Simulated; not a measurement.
# Ba2CaMoO6: where the electrons are

Aim: see in Ba2CaMoO6 how the density differs from that of free atoms, which states sit where, where an added electron goes, how the density follows a moved atom and how charge passes between sublattices. The geometry is as listed and is not relaxed.

Method: DFT PBE, scalar-relativistic, plane waves, PAW.

**1. The starting structure**

It takes space group Fm-3m (No. 225, cubic). Conventional cell: a = 8.380 Å, b = 8.380 Å, c = 8.380 Å, α = 90.00°, β = 90.00°, γ = 90.00°. Ba (site symmetry -43m) is surrounded by 12 O at 2.97 Å. Around Ca (site symmetry m-3m) lie 6 O at 2.28 Å. Around Mo (site symmetry m-3m) lie 6 O at 1.91 Å. O (site symmetry 4mm) has 1 Mo at 1.91 Å and 1 Ca at 2.28 Å as nearest neighbours.

As a file:

```
Ba Ca Mo O
1.0
     0.00000    4.19006    4.19006
     4.19006    0.00000    4.19006
     4.19006    4.19006    0.00000
Ba Ca Mo O
2 1 1 6
Direct
  0.25000 0.25000 0.25000
  0.75000 0.75000 0.75000
  0.00000 0.00000 0.00000
  0.50000 0.50000 0.50000
  0.72814 0.27186 0.27186
  0.27186 0.72814 0.27186
  0.27186 0.72814 0.72814
  0.72814 0.27186 0.72814
  0.27186 0.27186 0.72814
  0.72814 0.72814 0.27186
```

The structure comes from the Crystallography Open Database.

**2. Ground state at the listed geometry**

Contents of input.yaml:

```yaml
crystal:
  lattice:
    - [0.0, 4.1900565, 4.1900565]
    - [4.1900565, 0.0, 4.1900565]
    - [4.1900565, 4.1900565, 0.0]
  atoms:
    - { symbol: Ba, position: [0.25, 0.25, 0.25] }
    - { symbol: Ba, position: [0.75, 0.75, 0.75] }
    - { symbol: Ca, position: [0.0, 0.0, 0.0] }
    - { symbol: Mo, position: [0.5, 0.5, 0.5] }
    - { symbol: O, position: [0.72814, 0.27186, 0.27186] }
    - { symbol: O, position: [0.27186, 0.72814, 0.27186] }
    - { symbol: O, position: [0.27186, 0.72814, 0.72814] }
    - { symbol: O, position: [0.72814, 0.27186, 0.72814] }
    - { symbol: O, position: [0.27186, 0.27186, 0.72814] }
    - { symbol: O, position: [0.72814, 0.72814, 0.27186] }
basis:
  ecutwfc: 420
  fft_grid_basis: typed
kpoints:
  mp_grid: { grid: [6, 6, 6] }
hamiltonian:
  xc: pbe
scf:
  occupations: { method: gaussian, width: 0.05 }
output:
  forces: true
  stress: true
  eigenvalues: true
  bader: true
  write_density: true
  volumetric_format: npy
  elf: true
```

On the command line:

```
dft run input.yaml --threads 2 --pin off --max-ram 4096MiB --backend cpu --events-out ev --progress --plain --runs-dir out
```

Output (excerpt; [...] marks lines left out):

```text
Warning: RAYON_NUM_THREADS=2 ignored (pool sized by the plan → 2); use --threads N
[...]
Pseudopotentials: kind: paw
Pseudopotential: Ba, paw, valence charge 10, recommended cutoff 420 eV (normal), Ba.paw
Pseudopotential: Ca, paw, valence charge 10, recommended cutoff 420 eV (normal), Ca.paw
Pseudopotential: Mo, paw, valence charge 14, recommended cutoff 420 eV (normal), Mo.paw
Pseudopotential: O, paw, valence charge 6, recommended cutoff 420 eV (normal), O.paw
Functional definition: PBE
[...]
Crystal: 10 atoms, lattice volume = 147.126 Å³
Basis set: ecut = 420 eV, 2891 PW (Γ), exchange–correlation on 80×80×80 points (8 copies of the dense FFT grid, shifted against one another)
Bands: 50, of which v1, the nominal top of the filled ones, is band 40 counted from 1 (39 counted from 0)
Symmetry: 48 space group operations
Space group: Fm-3m (ITA 225), of the structure as read, at distance tolerance 5.3e-5 Å
k-points: 16 of 216
[...]
SCF iter   1: F=—  HF=-22088.615129 eV  |F-HF|=—  |Δ(HF+E_count)|=         —  Δρ=8.73e-4  dr2=6.02e-4  ethr=1.77e-3  ⟨swp⟩=8.6  Hψ=3684  notcnv=0  defer=3
[...]
SCF iter   7: F=-22088.618212 eV  HF=-22088.618212 eV  |F-HF|=5.78e-8  |Δ(HF+E_count)|=   6.73e-8  Δρ=6.17e-6  dr2=6.75e-8  ethr=1.25e-10  ⟨swp⟩=10.7  Hψ=3726  notcnv=0
[...]
SCF converged after 7 iterations
Free energy (F): -22088.618212 eV
[...]
E sigma→0 (E₀):  -22088.618212 eV
Fermi energy:    10.280455 eV
[...]
--- Forces (eV/Å), atoms counted from 1 ---
  atom   1  Ba     0.00000000    -0.00000000     0.00000000
  atom   2  Ba     0.00000000    -0.00000000     0.00000000
  atom   3  Ca    -0.00000000     0.00000000     0.00000000
  atom   4  Mo     0.00000000     0.00000000     0.00000000
  atom   5  O     -0.51333921     0.00000000    -0.00000000
  atom   6  O     -0.00000000    -0.51333921     0.00000000
  atom   7  O      0.51333921    -0.00000000     0.00000000
  atom   8  O      0.00000000     0.51333921    -0.00000000
[...]
--- Stress (GPa, compression-positive) ---
        3.972536      -0.000000       0.000000
       -0.000000       3.972536       0.000000
        0.000000      -0.000000       3.972536
  P = ⅓ Tr σ = 3.9725 GPa (39.725 kbar)
--- Band table (eV; the first three rows and the last of 16) ---
[...]
--- Bader charges: 10 sites ---
  site symbol  charge [e]  shift [e]
     0     Ba      1.5629     0.0000
     1     Ba      1.5629     0.0000
     2     Ca      1.5220     0.0011
     3     Mo      2.7619     0.0068
     4      O     -1.2350     0.0009
     5      O     -1.2350     0.0009
     6      O     -1.2349     0.0009
     7      O     -1.2349     0.0009
     8      O     -1.2350     0.0009
     9      O     -1.2349     0.0009
  estimated error of the sums over rays = 7.2e-4 e
```

It took 34 s on 2 threads of Arm Neoverse V2, shared host; peak memory 0.49 GiB.

**3. The fields of the base run**

Axes a, b and c in the maps are those of this run's conventional cell (a, b, c = 8.380, 8.380, 8.380 Å).

Density in a lattice plane of the grid's cell (edges 8.38 and 8.38 Å, at 0.000 of the third edge), which holds Ca and Mo and O.

Ten even steps from '0' (0.03 e/Å³) to '9' (6.97 e/Å³):
```
641002552126862125520014
100000000001210000000000
000000000001210000000000
210000000015951000000001
961000000016961000000016
951000000001210000000015
210000000000000000000001
210000000000100000000001
862125520014641002552126
893149940027972004994139
862125520014641002552126
210000000000100000000001
210000000000000000000001
951000000001210000000015
961000000016961000000016
210000000015951000000001
000000000001210000000000
100000000001210000000000
641002552126862125520014
972004994139893149940027
```
Columns run along the first of these edges and rows up along the second, over one cell in 24 and 20 even steps from the bottom left corner. Atoms in the plane (fractional): Ca at (0.00, 0.00), Ca at (0.50, 0.50), Mo at (0.00, 0.50), Mo at (0.50, 0.00), O at (0.27, 0.00), O at (0.77, 0.50), O at (0.23, 0.50), O at (0.73, 0.00), O at (0.00, 0.27), O at (0.50, 0.77), O at (0.00, 0.73), O at (0.50, 0.23).

ELF in the same plane.

Ten even steps from '0' (0.01) to '9' (0.85):
```
997159989358885398995179
651037885113431158873015
221001220158885102210012
998400000498589400000489
589610001698589610001698
589400000489998400000498
885102210012221001220158
431158873015651037885113
885398995179997159989358
277494596199799169549477
885398995179997159989358
431158873015651037885113
885102210012221001220158
589400000489998400000498
589610001698589610001698
998400000498589400000489
221001220158885102210012
651037885113431158873015
997159989358885398995179
799169549477277494596199
```
Columns run along the first of these edges and rows up along the second, over one cell in 24 and 20 even steps from the bottom left corner. Atoms in the plane (fractional): Ca at (0.00, 0.00), Ca at (0.50, 0.50), Mo at (0.00, 0.50), Mo at (0.50, 0.00), O at (0.27, 0.00), O at (0.77, 0.50), O at (0.23, 0.50), O at (0.73, 0.00), O at (0.00, 0.27), O at (0.50, 0.77), O at (0.00, 0.73), O at (0.50, 0.23).

Both are smooth fields of the valence electrons: close to the nuclei they are not physical.

The highest ELF values outside the cores: 0.85 in the shell around O, 0.6 Å from O.

The reference for the deformation density is the superposition of neutral spherical atoms (taken from a run stopped after its first cycle, not shown).

Deformation density: the crystal less neutral atoms. These are valence pseudo-densities (PAW): inside the atomic spheres they are not the true ones.

Deformation density in a lattice plane of the grid's cell (edges 5.93 and 5.93 Å, at 0.250 of the third edge), which holds Ba and O.

Ten even steps from ' ' (-80.76 × 10⁻³ e/Å³) to '@' (212.73 × 10⁻³ e/Å³):
```
..::::--------::::::::::::::------::::..........
..::--====++==----::::::::--====++==--::::......
..::==++####**++==--::::::--++****##**++--::....
..::--**%%@@##****++--::::--++****##@@%%++--::..
..::--++##@@##==**##++--::--++##**==##@@##++--::
....::--++####==**@@##==::::--##%%**==**##**==::
::....::--++******%%%%++::  ..==##%%##****++==::
::......::--==++++****==::    ..--++****++++==--
::::....::::------====--::..    ..::--====----::
::::::::::::::::::::::::::::::::::::::::::::::::
::::::::::::::::::::::::::--==++++==--::::::::::
::::::::::::::::::::..::::--++##%%%%**==--::::::
::::::::::::::::::::::::::--++########**==--::::
::::::::..::....::::::::::--==**++====****==--::
::::::::..::::::..::::::::::==++##########++==::
::::::::::::......::::::::::::==++##@@@@%%**==--
::::::::::::::....::::::::::::::--++**####++==--
::....::::::::::::::::::::......::::--======--::
........::::::::::::::::::::........::::::::::::
......::::::::::::::::::::::::::................
```
Columns run along the first of these edges and rows up along the second, over one cell in 24 and 20 even steps from the bottom left corner. Atoms in the plane (fractional): Ba at (0.25, 0.25), O at (0.73, 0.27), O at (0.73, 0.73), O at (0.27, 0.73).

Where does charge go when the atoms form this crystal?

- Mo–O (1.91 Å): Δρ is +0.04 e/Å³ at the midpoint.
- Ca–O (2.28 Å): Δρ is +0.03 e/Å³ at the midpoint.
- Ba–O (2.97 Å): Δρ is −0.009 e/Å³ at the midpoint, with little build-up between the atoms.
- The rearranged charge, half the integral of |Δρ|, is about 0.28 e an atom.
- Bader charges: Ba +1.56, Ca +1.52, Mo +2.76 and O −1.24 e.

**4. Densities by energy window**

The windows are set from the levels of the base run, in eV from its Fermi level.

Edit input.yaml of step 2 so:

```diff
@@ -25,9 +25,28 @@
   occupations: { method: gaussian, width: 0.05 }
+  n_extra_bands: 10
 output:
   forces: true
-  stress: true
+  stress: false
   eigenvalues: true
-  bader: true
-  write_density: true
+  bader: false
+  write_density: false
   volumetric_format: npy
-  elf: true
+  band_densities:
+    - { e_range: [-1.71, -1.1] }
+    - { e_range: [1.1, 1.71] }
+    - { e_range: [-5.65, -4.12] }
+    - { e_range: [-4.12, -2.61] }
+    - { e_range: [1.08, 2.28] }
+    - { e_range: [-5.66, -1.08] }
+    - { e_range: [-12.15, -11.43] }
+  dos:
+    e_range: [-30, 8]
+    de: 0.02
+    method: { smearing: { sigma: 0.03, scheme: gaussian } }
+    projected: { site_lists: { Ba: [Ba], Ca: [Ca], Mo: [Mo], O: [O] } }
+checkpoint:
+  read: start.run
+  write: ck
+  compress: false
+  write_wavefunctions: false
+  write_every: 100000
```

On the command line:

```
dft run input.yaml --threads 2 --pin off --max-ram 4096MiB --backend cpu --events-out ev --progress --plain --runs-dir out
```

Output (excerpt; [...] marks lines left out):

```text
Warning: RAYON_NUM_THREADS=2 ignored (pool sized by the plan → 2); use --threads N
scf.n_extra_bands = 10 over 40 filled bands (N_el = 80.0): the run solves 50 bands
[...]
[... 6 set-up lines as earlier in the session ...]
[...]
Crystal: 10 atoms, lattice volume = 147.126 Å³
Basis set: ecut = 420 eV, 2891 PW (Γ), exchange–correlation on 80×80×80 points (8 copies of the dense FFT grid, shifted against one another)
Bands: 50, of which v1, the nominal top of the filled ones, is band 40 counted from 1 (39 counted from 0)
[... 1 set-up line as earlier in the session ...]
[...]
  atom   4  Mo     0.00000000    -0.00000000    -0.00000000
  atom   5  O     -0.51325279    -0.00000000    -0.00000000
  atom   6  O     -0.00000000    -0.51325279     0.00000000
  atom   7  O      0.51325279    -0.00000000    -0.00000000
  atom   8  O      0.00000000     0.51325279     0.00000000
[...]
--- Band table (eV; the first three rows and the last of 16) ---
[...]
--- Band densities, each state counted as filled ---
  window                                       electrons  max residual (eV)  cut levels
  e_range: [-1.71, -1.1]                        5.583333             8.5e-7           0
  e_range: [1.1, 1.71]                          1.685185             1.3e-4           0
  e_range: [-5.65, -4.12]                      10.962963             1.0e-6           0
  e_range: [-4.12, -2.61]                       8.935185             1.2e-6           0
  e_range: [1.08, 2.28]                         6.000000             1.7e-4           0
  e_range: [-5.66, -1.08]                      36.000000             1.2e-6           0
  e_range: [-12.15, -11.43]                    12.000000             3.5e-7           0
```

Run time: 4.3 s. Hardware: 2 threads of Arm Neoverse V2, shared host; peak memory 0.48 GiB.

| window (eV from the valence-band maximum) | what it holds | electrons a cell | main Löwdin character |
| --- | --- | --- | --- |
| −11.0 to −10.3 eV | a separate group of bands | 12.00 | Ba 5p (95 %) |
| −4.5 to 0.0 eV | the whole upper valence band | 36.00 | O 2p (85 %) and Mo 4d (10 %) |
| −4.5 to −3.0 eV | the lower third of the upper valence band | 10.96 | O 2p (65 %) and Mo 4d (30 %) |
| −3.0 to −1.5 eV | the middle third of the upper valence band | 8.94 | O 2p (95 %) |
| −0.6 to 0.0 eV | the top of the valence band | 5.58 | O 2p (over 95 %) |
| +2.2 to +3.4 eV | a separate group of bands | 6.00 | Mo 4d (60 %) and O 2p (35 %) |
| +2.2 to +2.8 eV | the bottom of the conduction band | 1.69 | Mo 4d (60 %) and O 2p (30 %) |

Density of the top of the valence band, scaled to one electron a cell, in a lattice plane of the grid's cell (edges 5.93 and 5.93 Å, at 0.250 of the third edge), which holds Ba and O.

Values in 10⁻³ per Å³, 12 rows by 12 columns:
```
  0.93   3.40   9.78  10.16   3.05   0.43   2.91   9.55  10.20   3.57   0.94   0.43
  0.93   4.61  25.88  77.94  24.11   2.16   1.85  21.52  74.75  26.64   4.82   0.94
  0.68   3.57  26.64 114.32 125.94  11.84   0.35  11.84 125.94 114.32  26.64   3.57
  1.43   1.53  10.57  77.94 120.25  22.19   1.66   2.11  24.68 125.94  74.75  10.20
  2.25   0.76   2.43  10.16  21.85  11.21   1.66   0.29   2.11  11.84  21.52   9.55
  1.55   0.66   0.66   1.55   2.91   1.85   0.35   1.66   1.66   0.35   1.85   2.91
  0.67   0.94   0.68   1   0.66   0.41   1.85  11.21  22.19  11.84   2.16   0.43
  0.67   1.16   1.01   0.97   1.15   0.66   2.91  21.85 120.25 125.94  24.11   3.05
  1.55   1   0.97   0.19   0.97   1   1.55  10.16  77.94 114.32  77.94  10.16
  2.25   0.67   0.67   0.97   1.01   0.68   0.66   2.43  10.57  26.64  25.88   9.78
  1.43   0.72   0.67   1   1.16   0.94   0.66   0.76   1.53   3.57   4.61   3.40
  0.68   1.43   2.25   1.55   0.67   0.67   1.55   2.25   1.43   0.68   0.93   0.93
```
Columns run along the first of these edges and rows up along the second, over one cell in 12 and 12 even steps from the bottom left corner. Atoms in the plane (fractional): Ba at (0.25, 0.25), O at (0.73, 0.27), O at (0.73, 0.73), O at (0.27, 0.73).

Löwdin projections on the PAW files' atomic orbitals give O 2p (over 95 %). In space (atomic cells sized by Bader volumes) the density divides as O about 95 %, Ba little, Ca little and Mo little. It nearly vanishes midway along Ca–O contacts. The states are tightly held on the atoms.

(Continued in part 2 of 2.)
